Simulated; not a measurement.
# Cs3GaF6: a trial structure relaxed, part 3 of 3

Aim: relax Cs3GaF6 from this start, structure reported for this formula (Fm-3m, No. 225), and see where it ends.

DFT r2SCAN, scalar-relativistic, plane waves, PAW.

**4. Variant: mp_grid.shift [0.5, 0.5, 0.5], dr2_threshold 1.0e-06**

input.yaml reads:

```yaml
crystal:
  lattice:
    - [0.0, 4.6980013523, 4.6980013523]
    - [4.6980013523, 0.0, 4.6980013523]
    - [4.6980013523, 4.6980013523, 0.0]
  atoms:
    - { symbol: Cs, position: [0.75, 0.75, 0.75] }
    - { symbol: Cs, position: [0.25, 0.25, 0.25] }
    - { symbol: Cs, position: [0.0, 0.0, 0.0] }
    - { symbol: Ga, position: [0.5, 0.5, 0.5] }
    - { symbol: F, position: [0.2977775994, 0.7022224006, 0.7022224006] }
    - { symbol: F, position: [0.7022224006, 0.2977775994, 0.7022224006] }
    - { symbol: F, position: [0.7022224006, 0.2977775994, 0.2977775994] }
    - { symbol: F, position: [0.2977775994, 0.7022224006, 0.2977775994] }
    - { symbol: F, position: [0.7022224006, 0.7022224006, 0.2977775994] }
    - { symbol: F, position: [0.2977775994, 0.2977775994, 0.7022224006] }
basis:
  ecutwfc: 500
kpoints:
  mp_grid: { grid: [4, 4, 4], shift: [0.5, 0.5, 0.5] }
hamiltonian:
  xc: r2scan
scf:
  occupations: { method: gaussian, width: 0.02 }
  convergence: { dr2_threshold: 1.0e-06 }
output:
  forces: true
  eigenvalues: true
  stress: true
```

The run is started by

```
$ dft run input.yaml --threads 1 --pin off --max-ram 2560MiB --backend cpu --events-out ev --progress --plain --runs-dir out
```

Output, shortened:

```text
Warning: crystal.symmetry: narrowed to the stabiliser of the k-point mesh — unitary ops 48 → 12; excluded 36 operations that carry a point of the 4×4×4 mesh (shift [0.5, 0.5, 0.5]) off the mesh (the run samples exactly the mesh kpoints.mp_grid names, as under crystal.symmetry.detect: [...]
Warning: scf.convergence.dr2_threshold = 1e-6 eV is looser than this run's default, which is 1e-7 eV or tighter. The error in the forces grows as the threshold's square root, so leave the key out unless less accurate forces are enough
Warning: output.stress: scf.convergence.dr2_threshold = 1e-6 eV is looser than the 1e-9 eV advised for a printed stress (1e-10 eV for each atom of the cell: 10). What an SCF threshold leaves in a stress goes as its square root, and in the free energy as the threshold itself, and one [...]
Warning: RAYON_NUM_THREADS=1 ignored (pool sized by the plan → 1); use --threads N
[...]
SCF converged after 7 iterations
Free energy (F): -25719.549999 eV
[...]
E sigma→0 (E₀):  -25719.549999 eV
Fermi energy:    5.475953 eV
[...]
--- Forces (eV/Å), atoms counted from 1 ---
  atom   1  Cs     0.00000123     0.00000123     0.00000123
  atom   2  Cs    -0.00000123    -0.00000123    -0.00000123
  atom   3  Cs    -0.00000000     0.00000000    -0.00000000
  atom   4  Ga     0.00000000     0.00000000    -0.00000000
  atom   5  F     -0.00031867    -0.00000489    -0.00000489
  atom   6  F     -0.00000489    -0.00031867    -0.00000489
  atom   7  F      0.00031867     0.00000489     0.00000489
  atom   8  F      0.00000489     0.00031867     0.00000489
[...]
--- Stress (GPa, compression-positive) ---
        0.005280       0.000046       0.000046
        0.000046       0.005280       0.000046
        0.000046       0.000046       0.005280
  P = ⅓ Tr σ = 0.0053 GPa (0.053 kbar)
--- Band table (eV; the first three rows and the last of 10) ---
[...]
```

Wall time 14 s (1 thread of Arm Neoverse V2, shared host); peak memory 1 GiB.

```tsv
run	ending	energy change	pressure (GPa)	gap (eV)	force (eV/Å)	cycles	time
step 3	converged	0	0.0	6.98	0.00	-	68 s
variant	converged	0.0 meV/atom	0.0	7.18	0.00	7	14 s
```

Changing the k-point mesh and convergence setting moves the energy by 0.0 meV/atom, and the gap on the mesh goes from 6.98 to 7.18 eV. The energy is not variational in the mesh, so the sign tells nothing. A gap read on a mesh depends on which points the mesh holds, and a coarse mesh shifts the density too.

**5. Results**

The summary covers parts 1 to 3. Changes of volume or cell count from the first structure of part 1.

Formation energies count from the elements, computed with the same settings in runs not shown here.

| quantity | value |
| --- | --- |
| cell (conventional) | a = 9.396 Å, b = 9.396 Å, c = 9.396 Å, α = 90.00°, β = 90.00°, γ = 90.00° |
| space group | Fm-3m (No. 225) |
| volume | 20.74 Å³/atom |
| gap on the mesh | 6.98 eV |
| formation energy from the elements | -3.037 eV/atom |

**Reading.** The space group stayed Fm-3m, and from the first guess the volume went from 21.08 to 20.74 Å³/atom. With -3.04 eV/atom it lies under the elements, which doesn't yet make it stable against other compounds of them.

These are semilocal Kohn-Sham gaps, which aren't the measured quantity. Such gaps usually fall short of the measured ones.
